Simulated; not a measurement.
# ScH3 (I4/mmm): equation of state

Aim: energy against volume of ScH3 in PBE, for its equilibrium volume and stiffness.

All numbers are computed with an electronic-structure code; they aren't measurements. Logs are shortened: lines on timing, memory, paths and dates and some standing lists are left out, and cuts for length are marked.

### 1 The crystal as given

The structure is tetragonal, space group I4/mmm (No. 139). The conventional cell has a = 3.322 Å, b = 3.322 Å, c = 4.888 Å, α = 90.00°, β = 90.00°, γ = 90.00°. Around Sc (site symmetry 4/mmm) lie 12 H at 2.06 to 2.35 Å. Around H (site symmetry 4/mmm) lie 8 H at 2.06 Å and 4 Sc at 2.35 Å. H (site symmetry -4m2) has 4 Sc at 2.06 Å and 8 H at 2.06 to 2.35 Å as nearest neighbours.

The cell comes from a database or a generator and needn't be the stable form of this composition.

### 2 Single point, PBE, 6.34 Å³/atom (volume scaled by 0.94)

input.yaml reads:

```yaml
crystal:
  lattice:
    - [-1.6268730797, 1.6268730797, 2.3939358074]
    - [1.6268730797, -1.6268730797, 2.3939358074]
    - [1.6268730797, 1.6268730797, -2.3939358074]
  atoms:
    - { symbol: Sc, position: [0.0, 0.0, 0.0] }
    - { symbol: H, position: [0.5, 0.5, 0.0] }
    - { symbol: H, position: [0.25, 0.75, 0.5] }
    - { symbol: H, position: [0.75, 0.25, 0.5] }
hamiltonian:
  xc: pbe
  pseudopotentials: { kind: paw }
kpoints:
  mp_grid: { grid: [11, 11, 11] }
scf:
  occupations: { method: fermi_dirac, width: 0.05 }
output:
  forces: true
  stress: true
  eigenvalues: true
```

Potentials or basis: built-in PAW.

Launch:

```sh
$ dft run input.yaml --threads 2 --pin off --max-ram 5120MiB --backend cpu --events-out ev --progress --plain --runs-dir out
```

The program printed:

```text
Warning: RAYON_NUM_THREADS=2 ignored (pool sized by the plan → 2); use --threads N
Engine: dft, aarch64-unknown-linux-gnu
Pseudopotentials: kind: paw
Pseudopotential: Sc, paw, valence charge 11, recommended cutoff 420 eV (normal), Sc.paw
Pseudopotential: H, paw, valence charge 1, recommended cutoff 420 eV (normal), H.paw
Functional definition: PBE
  parameter kappa = 0.804
  parameter beta = 0.06672455060314922
  exchange = pbe_x(kappa = kappa, mu = beta*pi^2/3)
  correlation = pbe_c(beta = beta)
Crystal: 4 atoms, lattice volume = 25.344 Å³
Basis set: ecut = 420 eV, 533 PW (Γ), exchange–correlation on 48×48×48 points (8 copies of the dense FFT grid, shifted against one another)
Bands: 11, of which v1, the nominal top of the filled ones, is band 7 counted from 1 (6 counted from 0)
Symmetry: 16 space group operations
Space group: I4/mmm (ITA 139), of the structure as read, at distance tolerance 2.9e-5 Å
k-points: 126 of 1331
Non-local potential: Sc, projectors of the file, l = 0: 3, l = 1: 2, l = 2: 3, l = 3: 1
Non-local potential: H, projectors of the file, l = 0: 2, l = 1: 1
PAW form: soft (Blöchl's): semilocal exchange-correlation on the pseudo side does not see the compensation charge
PAW one-centre angular grid: Sc, 590 points (default); XC on 64 Gauss nodes
PAW one-centre angular grid: H, 110 points (default); XC on 64 Gauss nodes
Initial density: superposition of atomic densities (neutral atoms: chi_scale 0, normalization atom), corrected by the library's trained network
Initial wavefunctions: pseudopotential atomic-orbital guess
Functional: x = pbe(κ = 0.804, μ = 0.2195149727645171), c = pbe(β = 0.06672455060314922)
SCF iter   1: F=—  HF=-2185.109607 eV  |F-HF|=—  |Δ(HF+E_count)|=         —  Δρ=6.73e-3  dr2=9.69e-3  ethr=1.77e-3  ⟨swp⟩=4.1  Hψ=6987  notcnv=0
preconditioner: auto → none  [metal: Δε(μ)=0.032 eV  Ē_g=8.014 eV  σ=0.050 eV  W_gap=0.15  n_scr=8 (ndim 8)  ℏωp=18.1 eV  f_vac=0.000  D(μ)=0.81/eV (n_scr^D=8)  sad-step TF]
SCF iter   2: F=—  HF=-2185.106988 eV  |F-HF|=—  |Δ(HF+E_count)|=   2.62e-3  Δρ=3.81e-3  dr2=3.36e-3  ethr=6.92e-5  ⟨swp⟩=1.8  Hψ=2547  notcnv=0
SCF iter   3: F=—  HF=-2185.105730 eV  |F-HF|=—  |Δ(HF+E_count)|=   1.26e-3  Δρ=2.52e-4  dr2=5.32e-6  ethr=2.40e-5  ⟨swp⟩=2.0  Hψ=1783  notcnv=0
SCF iter   4: F=—  HF=-2185.105713 eV  |F-HF|=—  |Δ(HF+E_count)|=   1.70e-5  Δρ=7.28e-5  dr2=6.12e-7  ethr=3.80e-8  ⟨swp⟩=2.2  Hψ=2047  notcnv=0
iter 5 did not close the SCF: its close was put off for the readings that it lacked (scf_convergence_deferred on its scf_iter line)
SCF iter   5: F=-2185.105713 eV  HF=-2185.105713 eV  |F-HF|=1.36e-9  |Δ(HF+E_count)|=   1.37e-7  Δρ=3.60e-6  dr2=1.38e-9  ethr=4.37e-9  ⟨swp⟩=2.9  Hψ=2297  notcnv=0
SCF iter   6: F=-2185.105713 eV  HF=-2185.105713 eV  |F-HF|=5.96e-11  |Δ(HF+E_count)|=   1.68e-9  Δρ=5.84e-7  dr2=2.15e-11  ethr=9.87e-12  ⟨swp⟩=1.1  Hψ=4128  notcnv=0
SCF 1 converged in 6 iterations: F = -2185.105713 eV  dr2 = 2.15e-11
SCF converged after 6 iterations
Free energy (F): -2185.105713 eV
Harris-Foulkes:  -2185.105713 eV  (|F-HF|=5.96e-11)
Internal energy: -2185.099308 eV  (E = F + TS)
E sigma→0 (E₀):  -2185.102510 eV
Entropy (-TS):   -0.006405 eV (-1.601 meV/atom)
Fermi energy:    11.638655 eV
--- Per-component energies (eV) ---
  E_band       = -144.361356
  E_kinetic    = 308.305401
  E_local      = -767.375857  (includes V_loc(G=0)·N_el)
  E_nonlocal   = 85.200189
  E_hartree    = 257.967695
  E_xc         = -134.888623
  E_vxc        = -168.955541  (∫ρ·V_xc dr)
  E_paw        = -956.655764  (= ΣΔE_a)
  E_vpaw       = -117.467199  (= ΣTr[D̂ρ^β])
  E_aug_tail   = -0.003702  (compensation charges beyond the density's cutoff)
  E_ewald      = -977.648647
  E_smearing   = -0.006405  (= −TS)
  E_closure    = -0.000000  (closes the sum)
  Σ components = -2185.105713   (vs F -2185.105713, Δ=0.00e0)
--- Forces (eV/Å), atoms counted from 1 ---
  atom   1  Sc     0.00000000     0.00000000     0.00000000
  atom   2  H      0.00000000     0.00000000    -0.00000000
  atom   3  H      0.00000000    -0.00000000     0.00000000
  atom   4  H     -0.00000000     0.00000000     0.00000000
  max |Σ_I F_I| component: 2.17e-19 eV/Å
--- Stress (GPa, compression-positive) ---
        7.983764      -0.000000       0.000000
       -0.000000       7.983764      -0.000000
        0.000000       0.000000       7.178964
  P = ⅓ Tr σ = 7.7155 GPa (77.155 kbar)
--- Band table (eV; the first three rows and the last of 126) ---
  k-point 0: bands = ["-38.5721", "-17.0349", "-17.0122", "-17.0122", "0.0240", "10.9017", "11.5196", "11.7419", "11.7419", "13.1088", "13.6755"]
  k-point 1: bands = ["-38.5651", "-17.0527", "-17.0459", "-17.0262", "0.2894", "9.4488", "11.6461", "11.8374", "13.1364", "13.2508", "13.3846"]
  k-point 2: bands = ["-38.5463", "-17.1565", "-17.0752", "-17.0636", "1.0419", "7.9339", "11.3228", "12.0323", "12.1408", "13.5608", "14.6357"]
  k-point 125: bands = ["-38.4936", "-17.4646", "-17.1634", "-17.1384", "5.0058", "5.6906", "5.8173", "14.2274", "14.5391", "14.7140", "16.3200"]
```

Run time: 1.3 s. Hardware: 2 threads of Arm Neoverse V1, shared host; peak memory 0.32 GiB.

What came out:

| Item | Value |
| --- | --- |
| Free energy | -2185.1057 eV |
| Pressure | 7.7 GPa |
| Band gap on the k mesh | none (metal or under the smearing width) |

### 3 Single point, PBE, 6.47 Å³/atom (volume scaled by 0.96)

Edit input.yaml of step 2 so:

```diff
@@ -2,5 +2,5 @@
   lattice:
-    - [-1.6268730797, 1.6268730797, 2.3939358074]
-    - [1.6268730797, -1.6268730797, 2.3939358074]
-    - [1.6268730797, 1.6268730797, -2.3939358074]
+    - [-1.6383303099, 1.6383303099, 2.4107950658]
+    - [1.6383303099, -1.6383303099, 2.4107950658]
+    - [1.6383303099, 1.6383303099, -2.4107950658]
   atoms:
```

Potentials or basis: built-in PAW.

Launch:

```sh
$ dft run input.yaml --threads 2 --pin off --max-ram 5120MiB --backend cpu --events-out ev --progress --plain --runs-dir out
```

Run time: 1.3 s. Hardware: 2 threads of Arm Neoverse V1, shared host; peak memory 0.32 GiB.

The run converged. Its results:

```yaml
Free_energy: -2185.1269 eV
Pressure: 4.9 GPa
Band_gap_on_the_k_mesh: none (metal or under the smearing width)
```

### 4 Single point, PBE, 6.61 Å³/atom (volume scaled by 0.98)

Edit input.yaml of step 3 so:

```diff
@@ -2,5 +2,5 @@
   lattice:
-    - [-1.6383303099, 1.6383303099, 2.4107950658]
-    - [1.6383303099, -1.6383303099, 2.4107950658]
-    - [1.6383303099, 1.6383303099, -2.4107950658]
+    - [-1.6496294966, 1.6496294966, 2.4274217641]
+    - [1.6496294966, -1.6496294966, 2.4274217641]
+    - [1.6496294966, 1.6496294966, -2.4274217641]
   atoms:
@@ -21 +21,5 @@
   eigenvalues: true
+  write_density: true
+  write_potential: true
+  elf: true
+  volumetric_format: npy
```

Launch:

```sh
$ dft run input.yaml --threads 2 --pin off --max-ram 5120MiB --backend cpu --events-out ev --progress --plain --runs-dir out
```

It took 1.7 s on 2 threads of Arm Neoverse V1, shared host; peak memory 0.32 GiB.

The run converged. Its results:

* Free energy: -2185.1390 eV
* Pressure: 2.4 GPa
* Band gap on the k mesh: none (metal or under the smearing width)

### 5 Single point, PBE, 6.74 Å³/atom

Edit input.yaml of step 4 so:

```diff
@@ -2,5 +2,5 @@
   lattice:
-    - [-1.6496294966, 1.6496294966, 2.4274217641]
-    - [1.6496294966, -1.6496294966, 2.4274217641]
-    - [1.6496294966, 1.6496294966, -2.4274217641]
+    - [-1.66077598, 1.66077598, 2.44382376]
+    - [1.66077598, -1.66077598, 2.44382376]
+    - [1.66077598, 1.66077598, -2.44382376]
   atoms:
```

Launch:

```sh
$ dft run input.yaml --threads 2 --pin off --max-ram 5120MiB --backend cpu --events-out ev --progress --plain --runs-dir out
```

Run time: 1.7 s. Hardware: 2 threads of Arm Neoverse V1, shared host; peak memory 0.32 GiB.

It converged, with:

```
Free energy            : -2185.1430 eV
Pressure               : 0.0 GPa
Band gap on the k mesh : none (metal or under the smearing width)
```

### 6 Single point, PBE, 6.88 Å³/atom (volume scaled by 1.02)

Edit input.yaml of step 5 so:

```diff
@@ -2,5 +2,5 @@
   lattice:
-    - [-1.66077598, 1.66077598, 2.44382376]
-    - [1.66077598, -1.66077598, 2.44382376]
-    - [1.66077598, 1.66077598, -2.44382376]
+    - [-1.671774817, 1.671774817, 2.460008495]
+    - [1.671774817, -1.671774817, 2.460008495]
+    - [1.671774817, 1.671774817, -2.460008495]
   atoms:
```

Potentials or basis: built-in PAW.

Launch:

```sh
$ dft run input.yaml --threads 2 --pin off --max-ram 5120MiB --backend cpu --events-out ev --progress --plain --runs-dir out
```

It took 1.7 s on 2 threads of Arm Neoverse V1, shared host; peak memory 0.32 GiB.

It converged, with:

```yaml
Free_energy: -2185.1395 eV
Pressure: -2.1 GPa
Band_gap_on_the_k_mesh: none (metal or under the smearing width)
```

### 7 Single point, PBE, 7.01 Å³/atom (volume scaled by 1.04)

Edit input.yaml of step 6 so:

```diff
@@ -2,5 +2,5 @@
   lattice:
-    - [-1.671774817, 1.671774817, 2.460008495]
-    - [1.671774817, -1.671774817, 2.460008495]
-    - [1.671774817, 1.671774817, -2.460008495]
+    - [-1.6826308018, 1.6826308018, 2.4759830237]
+    - [1.6826308018, -1.6826308018, 2.4759830237]
+    - [1.6826308018, 1.6826308018, -2.4759830237]
   atoms:
@@ -21,5 +21 @@
   eigenvalues: true
-  write_density: true
-  write_potential: true
-  elf: true
-  volumetric_format: npy
```

Launch:

```sh
$ dft run input.yaml --threads 2 --pin off --max-ram 5120MiB --backend cpu --events-out ev --progress --plain --runs-dir out
```

Wall time 1.3 s (2 threads of Arm Neoverse V1, shared host); peak memory 0.32 GiB.

It converged, with:

```yaml
Free_energy: -2185.1291 eV
Pressure: -4.0 GPa
Band_gap_on_the_k_mesh: none (metal or under the smearing width)
```

### 8 Single point, PBE, 7.14 Å³/atom (volume scaled by 1.06)

Edit input.yaml of step 7 so:

```diff
@@ -2,5 +2,5 @@
   lattice:
-    - [-1.6826308018, 1.6826308018, 2.4759830237]
-    - [1.6826308018, -1.6826308018, 2.4759830237]
-    - [1.6826308018, 1.6826308018, -2.4759830237]
+    - [-1.6933484844, 1.6933484844, 2.4917540414]
+    - [1.6933484844, -1.6933484844, 2.4917540414]
+    - [1.6933484844, 1.6933484844, -2.4917540414]
   atoms:
```

Launch:

```sh
$ dft run input.yaml --threads 2 --pin off --max-ram 5120MiB --backend cpu --events-out ev --progress --plain --runs-dir out
```

Wall time 1.7 s (2 threads of Arm Neoverse V1, shared host); peak memory 0.32 GiB.

It converged, with:

```
Free energy            : -2185.1126 eV
Pressure               : -5.8 GPa
Band gap on the k mesh : none (metal or under the smearing width)
```

### 9 Equation of state, PBE

Potentials or basis: built-in PAW.

This step only gathers the single runs of the series.

Results:

* Equilibrium volume: 6.74 Å³/atom
* Bulk modulus at fixed shape and positions: 111 GPa
* Pressure derivative of the bulk modulus: 3.7

Energy against volume, from the lowest point:
```csv
volume (Å³/atom),energy (meV/atom)
6.336,9.32
6.471,4.03
6.606,0.99
6.740,0.00
6.875,0.88
7.010,3.47
7.145,7.59
```

Caveat: the cell was scaled at fixed shape and fractional positions, which overstates the stiffness of a crystal with free parameters, most of all of layers and chains.
